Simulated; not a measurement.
**Molecular dynamics of Cs11Br8O2**

The input (input.yaml):

```yaml
crystal:
  lattice:
    - [6.883498, 3.974189, 5.831196]
    - [-6.883498, 3.974189, 5.831196]
    - [0.0, -7.948379, 5.831196]
  atoms:
    - { symbol: Cs, position: [0.28532687, 0.02580231, 0.93244977] }
    - { symbol: Cs, position: [0.40987723, 0.56096563, 0.82742194] }
    - { symbol: Cs, position: [0.23474524, 0.53677614, 0.43314119] }
    - { symbol: Cs, position: [0.07343663, 0.88000481, 0.31392907] }
    - { symbol: Cs, position: [0.46335243, 0.16083311, 0.5523592] }
    - { symbol: Cs, position: [0.56482363, 0.76912358, 0.4631231] }
    - { symbol: Cs, position: [0.7545564, 0.40278914, 0.6186389] }
    - { symbol: Cs, position: [0.92503834, -0.02467089, 0.72559389] }
    - { symbol: Cs, position: [0.57627417, 0.38672187, 0.19867918] }
    - { symbol: Cs, position: [0.73469247, 0.83903764, 0.09581609] }
    - { symbol: Cs, position: [0.93778478, 0.26110305, 0.0859742] }
    - { symbol: Br, position: [0.0800918, 0.44906453, 0.74340887] }
    - { symbol: Br, position: [0.22444541, 0.87483891, 0.6045582] }
    - { symbol: Br, position: [0.58539384, 0.18478977, 0.89340119] }
    - { symbol: Br, position: [0.656313, 0.74871358, 0.78863902] }
    - { symbol: Br, position: [0.22004764, 0.17781624, 0.25839081] }
    - { symbol: Br, position: [0.39365529, 0.72679716, 0.18243095] }
    - { symbol: Br, position: [0.78722301, 0.11116529, 0.35233027] }
    - { symbol: Br, position: [0.82282457, 0.58096313, 0.29887038] }
    - { symbol: O, position: [0.03317982, -0.01476744, 0.00901988] }
    - { symbol: O, position: [0.52339026, 0.48171729, 0.49986023] }
basis:
  ecutwfc: 420.0
kpoints:
  mp_grid: { grid: [1, 1, 1] }
hamiltonian:
  xc: pbe
  dispersion: d3bj
scf:
  occupations: { method: fermi_dirac, width: 0.05 }
  lower_state_search: "off"
md:
  timestep: 1
  n_steps: 400
  ensemble: nvt_nose_hoover
  temperature: 1120.0
  initial_velocities: maxwell_boltzmann
  seed: 916533
  nose_hoover: { tau: 50.0, chain_length: 1 }
```

Command:

```bash
$ dft run input.yaml --threads 2 --pin off --max-ram 5120MiB --backend cpu --events-out ev --progress --plain --runs-dir out
```

It goes on from the last frame of an earlier run, with new velocities.

Output, in part (step lines):

```
md step     0: t =     0.00 fs  T =  1120.0 K  F+E_penalty+E_count = -85807.77342870 eV  E_kin = 2.895424 eV  conserved = -85804.87800473 eV  (17 SCF iters)
md step     1: t =     1.00 fs  T =  1117.0 K  F+E_penalty+E_count = -85807.76577333 eV  E_kin = 2.887770 eV  conserved = -85804.87800402 eV  (12 SCF iters)
md step     2: t =     2.00 fs  T =  1113.9 K  F+E_penalty+E_count = -85807.75754630 eV  E_kin = 2.879551 eV  conserved = -85804.87800313 eV  (12 SCF iters)
md step     3: t =     3.00 fs  T =  1110.5 K  F+E_penalty+E_count = -85807.74877224 eV  E_kin = 2.870797 eV  conserved = -85804.87800208 eV  (12 SCF iters)
md step     4: t =     4.00 fs  T =  1106.9 K  F+E_penalty+E_count = -85807.73947849 eV  E_kin = 2.861544 eV  conserved = -85804.87800087 eV  (12 SCF iters)
md step     5: t =     5.00 fs  T =  1103.1 K  F+E_penalty+E_count = -85807.72969496 eV  E_kin = 2.851828 eV  conserved = -85804.87799929 eV  (4 SCF iters)
md step     6: t =     6.00 fs  T =  1099.2 K  F+E_penalty+E_count = -85807.71945397 eV  E_kin = 2.841689 eV  conserved = -85804.87799716 eV  (2 SCF iters)
md step     7: t =     7.00 fs  T =  1095.1 K  F+E_penalty+E_count = -85807.70879012 eV  E_kin = 2.831169 eV  conserved = -85804.87799495 eV  (4 SCF iters)
[... lines left out ...]
md step   400: t =   400.00 fs  T =  1146.8 K  F+E_penalty+E_count = -85807.72013226 eV  E_kin = 2.964643 eV  conserved = -85804.87793920 eV  (11 SCF iters)
```

The steps, from the saved trajectory:

```
time (fs)  T (K)  potential energy less start (eV)  conserved less start (meV/atom)
        0   1120                             0.000                             0.00
       13   1069                             0.135                             0.00
       26   1016                             0.291                             0.00
       39   1003                             0.375                             0.00
       52   1045                             0.354                             0.00
       65   1114                             0.291                             0.00
       78   1169                             0.275                             0.00
       91   1192                             0.328                             0.00
      104   1188                             0.427                             0.00
      117   1162                             0.556                             0.00
      130   1109                             0.742                             0.00
      143   1013                             1.037                             0.00
      156    896                             1.417                             0.00
      169    832                             1.707                             0.01
      182    878                             1.788                             0.00
      195   1008                             1.741                             0.00
      208   1197                             1.628                             0.01
      221   1442                             1.411                             0.01
      234   1653                             1.199                             0.01
      247   1730                             1.091                             0.01
      260   1670                             1.021                             0.01
      273   1515                             0.941                             0.01
      286   1300                             0.900                             0.01
      299   1062                             0.950                             0.00
      312    850                             1.057                             0.01
      325    713                             1.117                             0.01
      338    673                             1.045                             0.01
      351    731                             0.814                             0.01
      364    860                             0.483                             0.00
      377   1006                             0.183                             0.00
      390   1111                             0.037                             0.00
```

All steps were run. The conserved energy stayed within 0.0091 meV per atom of its start (net change 0.0031 meV per atom), so the integration is sound. A run of 0.4 ps of so small a system gives no equilibrium averages. Limits of this set-up: coarse k mesh, odd electron count without spin, no spin, though dangling bonds at a vacancy may carry it, a small cell, in which the defect meets its images.

Mean squared displacements from the first frame to the last, about the centre of mass: Cs 0.46 Å², Br 0.96 Å², O 0.30 Å².

Last frame:

```xyz
21
Lattice="6.8835 3.9742 5.8312 -6.8835 3.9742 5.8312 0.0000 -7.9484 5.8312" Properties=species:S:1:pos:R:3
Cs 1.218 -5.971 7.404
Cs -0.689 -2.665 10.104
Cs -2.432 -0.746 7.175
Cs -5.422 1.997 7.177
Cs 2.125 -2.498 6.880
Cs -0.811 1.788 10.084
Cs 2.351 -0.390 10.587
Cs 6.072 -2.080 9.831
Cs 1.182 1.589 6.578
Cs -1.952 5.882 9.842
Cs 4.573 4.242 7.788
Br -1.184 -3.595 6.486
Br -4.678 -0.899 9.999
Br 2.583 -3.704 10.511
Br 0.348 -0.894 13.193
Br 0.528 -0.462 4.182
Br -2.029 3.016 6.640
Br 4.931 0.000 7.017
Br 2.037 3.930 10.304
O -0.384 0.135 0.038
O 0.210 -0.193 8.716
```

The run took 9.9 min on 2 threads of Intel(R) Xeon(R) 6975P-C (Granite Rapids), on a shared host, peak memory 0.87 GiB.
